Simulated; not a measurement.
# VPt3: trial inputs, part 2 of 3

Aim: change settings of a sound input for VPt3 at random, sound and unsound, see how each run ends, and step back from each failure until it runs.

DFT PBE, scalar-relativistic, plane waves, PAW for the reference; the trials change it, as their inputs show.

These settings were drawn at random to show what each does; none of the numbers is a converged property of the crystal.

The input of step 2, to which the differences refer:

```yaml
crystal:
  lattice:
    - [3.87, 0.0, 0.0]
    - [0.0, 3.87, 0.0]
    - [0.0, 0.0, 3.87]
  atoms:
    - { symbol: V, position: [0.0, 0.0, 0.0], spin: 2.0 }
    - { symbol: Pt, position: [0.0, 0.5, 0.5] }
    - { symbol: Pt, position: [0.5, 0.0, 0.5] }
    - { symbol: Pt, position: [0.5, 0.5, 0.0] }
basis:
  ecutwfc: 420
kpoints:
  mp_grid: { grid: [4, 4, 4] }
hamiltonian:
  xc: pbe
scf:
  occupations: { method: gaussian, width: 0.1 }
  lower_state_search: "off"
output:
  forces: true
  stress: true
  eigenvalues: true
  populations: true
magnetization:
  spin_polarized: true
```

### Step 7. Trial 3, with the occupations set back

Contents of input.yaml:

```yaml
crystal:
  lattice:
    - [3.87, 0.0, 0.0]
    - [0.0, 3.87, 0.0]
    - [0.0, 0.0, 3.87]
  atoms:
    - { symbol: V, position: [0.0, 0.0, 0.0], spin: 1.53 }
    - { symbol: Pt, position: [0.0, 0.5, 0.5] }
    - { symbol: Pt, position: [0.5, 0.0, 0.5] }
    - { symbol: Pt, position: [0.5, 0.5, 0.0] }
basis:
  ecutwfc: "24 Ry"
kpoints:
  mp_grid: { grid: [4, 4, 4] }
hamiltonian:
  xc: pbe
scf:
  occupations: { method: gaussian, width: 0.1 }
  lower_state_search: "off"
  max_iter: 100
output:
  forces: true
  stress: true
  eigenvalues: true
  populations: true
magnetization:
  spin_polarized: true
```

The run is started by

```sh
$ dft run input.yaml --threads 1 --pin off --max-ram 1331MiB --backend cpu --events-out ev --progress --plain --runs-dir out
```

The program printed:

```text
Warning: basis.ecutwfc = 326.536634951856 eV is below the records' recommended 420 eV, and the density's cutoff is lower with it unless basis.ecutrho_ratio is high enough to keep the records' density cutoff: compare with a run at a higher cutoff
Warning: RAYON_NUM_THREADS=1 ignored (pool sized by the plan → 1); use --threads N
Engine: dft, x86_64-unknown-linux-gnu
Pseudopotentials: kind: paw
Pseudopotential: V, paw, valence charge 13, recommended cutoff 420 eV (normal), V.paw
Pseudopotential: Pt, paw, valence charge 18, recommended cutoff 420 eV (normal), Pt.paw
Functional definition: PBE
  parameter kappa = 0.804
  parameter beta = 0.06672455060314922
  exchange = pbe_x(kappa = kappa, mu = beta*pi^2/3)
  correlation = pbe_c(beta = beta)
Crystal: 4 atoms, lattice volume = 57.961 Å³
Basis set: ecut = 326.536634951856 eV, 751 PW (Γ), exchange–correlation on 48×48×48 points (8 copies of the dense FFT grid, shifted against one another)
Bands: 42, of which v1, the nominal top of the filled ones, is band 34 counted from 1 (33 counted from 0)
Symmetry: 48 space group operations
Space group: Pm-3m (ITA 221), of the structure as read, at distance tolerance 3.9e-5 Å
Magnetic group: BNS 221.92 (UNI 1594), of the structure as read, at distance tolerance 3.9e-5 Å
k-points: 10 of 64
Non-local potential: V, projectors of the file, l = 0: 3, l = 1: 2, l = 2: 3, l = 3: 1
Non-local potential: Pt, projectors of the file, l = 0: 3, l = 1: 2, l = 2: 2, l = 3: 1
PAW form: soft (Blöchl's): semilocal exchange-correlation on the pseudo side does not see the compensation charge
PAW one-centre angular grid: V, 590 points (default); XC on 64 Gauss nodes
PAW one-centre angular grid: Pt, 590 points (default); XC on 64 Gauss nodes
Initial density: superposition of atomic densities (chi_scale 0.1, normalization cell, long waves kept (reshape's long-wave potential 0.00 eV rms))
Starting moments: Σ|m| = 1.53 μB on 1 of 4 sites
Initial wavefunctions: pseudopotential atomic-orbital guess
Functional: x = pbe(κ = 0.804, μ = 0.2195149727645171), c = pbe(β = 0.06672455060314922)
SCF iter   1: F=—  HF=-40493.750325 eV  |F-HF|=—  |Δ(HF+E_count)|=         —  Δρ=2.21e-1 (↑1.79e-1 ↓2.21e-1)  dr2=1.61e2  dr2_m=3.16e-1  M=1.029 μB ∫|m|=1.078 μB  β_m=0.30  ethr=3.10e-3  ⟨swp⟩=5.0  Hψ=2574  notcnv=0  defer=1
preconditioner: auto → Kerker (q_TF=auto, 2.795 Å⁻¹)  [metal: Δε(μ)=0.017 eV  Ē_g=6.978 eV  σ=0.100 eV  W_gap=0.10  n_scr=18 (ndim 8)  ℏωp=28.9 eV  f_vac=0.000  D(μ)=6.51/eV (n_scr^D=80)]
spin=Collinear: Kerker preconditioning applied to the charge; magnetization (m = ρ↑ − ρ↓) channel mixes plain (no charge-response kernel on spin).
SCF iter   2: F=—  HF=-40486.862379 eV  |F-HF|=—  |Δ(HF+E_count)|=    6.89e0  Δρ=1.39e-1 (↑1.39e-1 ↓6.49e-2)  dr2=2.71e1  dr2_m=7.66e-1  M=0.663 μB ∫|m|=0.682 μB  β_m=0.30  ethr=3.10e-3  ⟨swp⟩=3.6  Hψ=1879  notcnv=0  defer=36
SCF iter   3: F=—  HF=-40483.817268 eV  |F-HF|=—  |Δ(HF+E_count)|=    3.05e0  Δρ=5.51e-2 (↑5.51e-2 ↓3.74e-2)  dr2=4.47e0  dr2_m=5.82e-2  M=0.977 μB ∫|m|=1.046 μB  β_m=0.30  ethr=3.10e-3  ⟨swp⟩=2.8  Hψ=1593  notcnv=0  defer=37
SCF iter   4: F=—  HF=-40486.877410 eV  |F-HF|=—  |Δ(HF+E_count)|=    3.06e0  Δρ=1.65e-1 (↑1.65e-1 ↓1.52e-1)  dr2=8.57e1  dr2_m=3.06e-2  M=1.121 μB ∫|m|=1.144 μB  β_m=1.00  ethr=3.10e-3  ⟨swp⟩=3.4  Hψ=1873  notcnv=0  defer=40
SCF iter   5: F=—  HF=-40483.252583 eV  |F-HF|=—  |Δ(HF+E_count)|=    3.62e0  Δρ=3.73e-2 (↑3.73e-2 ↓3.34e-2)  dr2=4.03e0  dr2_m=1.21e-2  M=0.891 μB ∫|m|=0.994 μB  β_m=1.00  ethr=3.10e-3  ⟨swp⟩=3.0  Hψ=1836  notcnv=0  defer=36
SCF iter   6: F=—  HF=-40483.308576 eV  |F-HF|=—  |Δ(HF+E_count)|=   5.60e-2  Δρ=6.06e-2 (↑6.06e-2 ↓2.19e-2)  dr2=5.55e0  dr2_m=2.76e-1  M=1.440 μB ∫|m|=1.575 μB  β_m=1.00  ethr=3.10e-3  ⟨swp⟩=2.2  Hψ=1486  notcnv=0  defer=37
SCF iter   7: F=—  HF=-40483.063761 eV  |F-HF|=—  |Δ(HF+E_count)|=   2.45e-1  Δρ=2.36e-2 (↑2.36e-2 ↓1.46e-2)  dr2=1.15e0  dr2_m=1.19e-2  M=1.389 μB ∫|m|=1.638 μB  β_m=1.00  ethr=3.10e-3  ⟨swp⟩=2.0  Hψ=1031  notcnv=0  defer=39
SCF iter   8: F=—  HF=-40483.012115 eV  |F-HF|=—  |Δ(HF+E_count)|=   5.16e-2  Δρ=5.97e-3 (↑5.97e-3 ↓5.42e-3)  dr2=8.25e-2  dr2_m=5.97e-4  M=1.333 μB ∫|m|=1.636 μB  β_m=0.30  ethr=1.71e-3  ⟨swp⟩=2.0  Hψ=936  notcnv=0  defer=39
Mixer restart at iter 8: flushing history
spin-set hold released at iteration 8 (site moments contracting): the magnetisation degrees of freedom join the quasi-Newton model from the next iteration; the mixer history was flushed
SCF iter   9: F=—  HF=-40483.016326 eV  |F-HF|=—  |Δ(HF+E_count)|=   4.21e-3  Δρ=3.02e-3 (↑2.42e-3 ↓3.02e-3)  dr2=6.64e-3  dr2_m=6.33e-4  M=1.324 μB ∫|m|=1.627 μB  β_m=0.33  ethr=1.23e-4  ⟨swp⟩=2.0  Hψ=950  notcnv=0  defer=39
SCF iter  10: F=—  HF=-40483.020351 eV  |F-HF|=—  |Δ(HF+E_count)|=   4.02e-3  Δρ=2.11e-3 (↑2.11e-3 ↓2.02e-3)  dr2=4.04e-3  dr2_m=3.90e-4  M=1.333 μB ∫|m|=1.652 μB  β_m=0.42  ethr=9.92e-6  ⟨swp⟩=1.2  Hψ=830  notcnv=0  defer=39
SCF iter  11: F=—  HF=-40483.024374 eV  |F-HF|=—  |Δ(HF+E_count)|=   4.02e-3  Δρ=1.22e-3 (↑1.22e-3 ↓9.52e-4)  dr2=6.68e-4  dr2_m=3.35e-4  M=1.344 μB ∫|m|=1.686 μB  β_m=0.82  ethr=6.03e-6  ⟨swp⟩=1.4  Hψ=813  notcnv=0  defer=39
SCF iter  12: F=—  HF=-40483.025143 eV  |F-HF|=—  |Δ(HF+E_count)|=   7.69e-4  Δρ=4.11e-4 (↑4.11e-4 ↓2.63e-4)  dr2=3.42e-4  dr2_m=8.47e-6  M=1.349 μB ∫|m|=1.721 μB  β_m=0.80  ethr=9.97e-7  ⟨swp⟩=2.0  Hψ=1273  notcnv=0  defer=39
SCF iter  13: F=—  HF=-40483.025118 eV  |F-HF|=—  |Δ(HF+E_count)|=   2.53e-5  Δρ=5.28e-5 (↑3.15e-5 ↓5.28e-5)  dr2=1.23e-6  dr2_m=7.16e-7  M=1.350 μB ∫|m|=1.724 μB  β_m=0.90  ethr=5.11e-7  ⟨swp⟩=1.2  Hψ=811  notcnv=0  defer=39
SCF iter  14: F=—  HF=-40483.025097 eV  |F-HF|=—  |Δ(HF+E_count)|=   2.15e-5  Δρ=1.20e-5 (↑9.40e-6 ↓1.20e-5)  dr2=2.68e-7  dr2_m=8.42e-9  M=1.350 μB ∫|m|=1.725 μB  β_m=0.95  ethr=1.84e-9  ⟨swp⟩=2.0  Hψ=1162  notcnv=0  defer=39
SCF iter  15: F=-40483.025097 eV  HF=-40483.025097 eV  |F-HF|=4.51e-9  |Δ(HF+E_count)|=   3.24e-9  Δρ=2.39e-6 (↑2.39e-6 ↓2.37e-6)  dr2=6.97e-9  dr2_m=8.59e-10  M=1.350 μB ∫|m|=1.725 μB  ethr=1.49e-10  ⟨swp⟩=7.9  Hψ=2595  notcnv=0
SCF 1 converged in 15 iterations: F = -40483.025097 eV  dr2 = 6.97e-9
SCF converged after 15 iterations
Magnetization: 1.3502 μB (34.1751 up, 32.8249 down)
Absolute magnetization: 1.7287 μB (∫|ρ↑−ρ↓|, with the PAW one-centre terms)
Spin contamination: 0.0742 ħ² per cell (⟨S²⟩ above its minimum at these occupations)
Per-site moments (μB) at R_I (Å): [(1.3947167718318385, 1.1288075878166748), (-0.04951770471371317, 1.1288075878166748), (-0.04951770471371297, 1.1288075878166748), (-0.049517704713713376, 1.1288075878166748)]
Free energy (F): -40483.025097 eV
Harris-Foulkes:  -40483.025097 eV  (|F-HF|=4.51e-9)
Internal energy: -40483.008990 eV  (E = F + TS)
E sigma→0 (E₀):  -40483.017043 eV
Entropy (-TS):   -0.016107 eV (-4.027 meV/atom)
Fermi energy:    22.743660 eV
--- Per-component energies (eV) ---
  E_band       = -530.106121
  E_kinetic    = 2254.275063
  E_local      = -5292.379128  (includes V_loc(G=0)·N_el)
  E_nonlocal   = 549.354795
  E_hartree    = 2050.413199
  E_xc         = -919.378155
  E_vxc        = -1078.691351  (∫ρ·V_xc dr)
  E_paw        = -29474.113760  (= ΣΔE_a)
  E_vpaw       = -1063.493542  (= ΣTr[D̂ρ^β])
  E_aug_tail   = 0.001869  (compensation charges beyond the density's cutoff)
  E_ewald      = -9651.182873
  E_smearing   = -0.016107  (= −TS)
  E_closure    = 0.000000  (closes the sum)
  Σ components = -40483.025097   (vs F -40483.025097, Δ=0.00e0)
--- Forces (eV/Å), atoms counted from 1 ---
  atom   1  V      0.00000000     0.00000000     0.00000000
  atom   2  Pt     0.00000000     0.00000000    -0.00000000
  atom   3  Pt    -0.00000000    -0.00000000    -0.00000000
  atom   4  Pt     0.00000000     0.00000000     0.00000000
  max |Σ_I F_I| component: 1.15e-28 eV/Å
--- Stress (GPa, compression-positive) ---
        9.664518       0.000000       0.000000
       -0.000000       9.664518       0.000000
        0.000000       0.000000       9.664518
  P = ⅓ Tr σ = 9.6645 GPa (96.645 kbar)
--- Band table (eV; the first three rows and the last of 20) ---
  k-point 0 ↑: bands = ["-76.2711", "-76.2309", "-76.2309", "-42.8128", "-30.6563", "-30.6563", "-30.6563", "-30.4201", "-30.4201", "-30.4201", "-30.2898", "-30.2898", "-30.2898", "-16.6307", "-16.6307", "-16.6307", "12.4734", "15.2282", "15.7487", "15.7487", "16.0052", "16.0052", "16.0052", "19.1919", "19.1919", "19.1919", "21.1494", "21.1494", "22.4543", "22.9889", "22.9889", "22.9889", "23.3532", "23.3532", "24.0391", "24.0391", "24.0391", "24.3930", "24.3930", "24.3930", "31.3478", "31.3478"]
  k-point 1 ↑: bands = ["-76.2660", "-76.2360", "-76.2309", "-42.8129", "-30.6277", "-30.6277", "-30.6052", "-30.4300", "-30.4300", "-30.4219", "-30.3447", "-30.3093", "-30.3093", "-16.6391", "-16.6330", "-16.6330", "13.2841", "15.7168", "15.9935", "16.2951", "16.4083", "16.5140", "16.5140", "18.7282", "19.4016", "19.4016", "20.4801", "20.7730", "20.7730", "21.2540", "21.5862", "21.6987", "22.8934", "22.9077", "22.9077", "22.9899", "23.0591", "24.0323", "27.4511", "27.4511", "30.5928", "31.8290"]
  k-point 2 ↑: bands = ["-76.2578", "-76.2444", "-76.2309", "-42.8130", "-30.5899", "-30.5899", "-30.4795", "-30.4758", "-30.4498", "-30.4498", "-30.4245", "-30.3293", "-30.3293", "-16.6493", "-16.6361", "-16.6361", "14.7412", "15.8416", "16.4625", "16.7427", "17.4432", "17.6911", "17.6911", "18.1108", "18.3957", "18.3957", "19.2952", "19.6830", "20.2203", "20.2203", "20.3308", "21.5407", "22.0027", "22.0027", "22.2646", "22.7689", "22.9900", "24.0240", "30.0408", "30.5485", "30.5485", "31.2096"]
  k-point 9 ↓: bands = ["-76.2681", "-76.2681", "-76.2681", "-41.3798", "-30.8069", "-30.6421", "-30.6421", "-30.6421", "-30.3397", "-30.3397", "-30.3263", "-30.3263", "-30.3263", "-15.2199", "-15.2199", "-15.2199", "15.3407", "15.3407", "15.3407", "15.6975", "18.3263", "18.3263", "18.3263", "19.2389", "19.2389", "19.2389", "19.9542", "19.9542", "21.8965", "22.2184", "22.2184", "22.2184", "22.4866", "22.4866", "22.4866", "24.1784", "24.1784", "24.1784", "24.7237", "24.7237", "28.6183", "28.6183"]
--- Löwdin populations: 4 sites ---
  site symbol       q [e]    m [muB]
     0      V     12.6662     1.5529
     1     Pt     17.8876    -0.0670
     2     Pt     17.8876    -0.0670
     3     Pt     17.8876    -0.0670
  spilling = 0.010013 (of n_electrons = 67.000000)
```

Run time: 6.5 s. Hardware: 1 thread of an x86-64 CPU, shared host; peak memory 0.33 GiB.

The run converges in 15 SCF iterations on 10 irreducible k-points: energy 36.5 meV per atom above the reference, pressure 9.66 GPa, no gap on the mesh, cell moment 1.35 μB. It warns that the cutoff lies under the recommended one.

(Continued in part 3 of 3.)
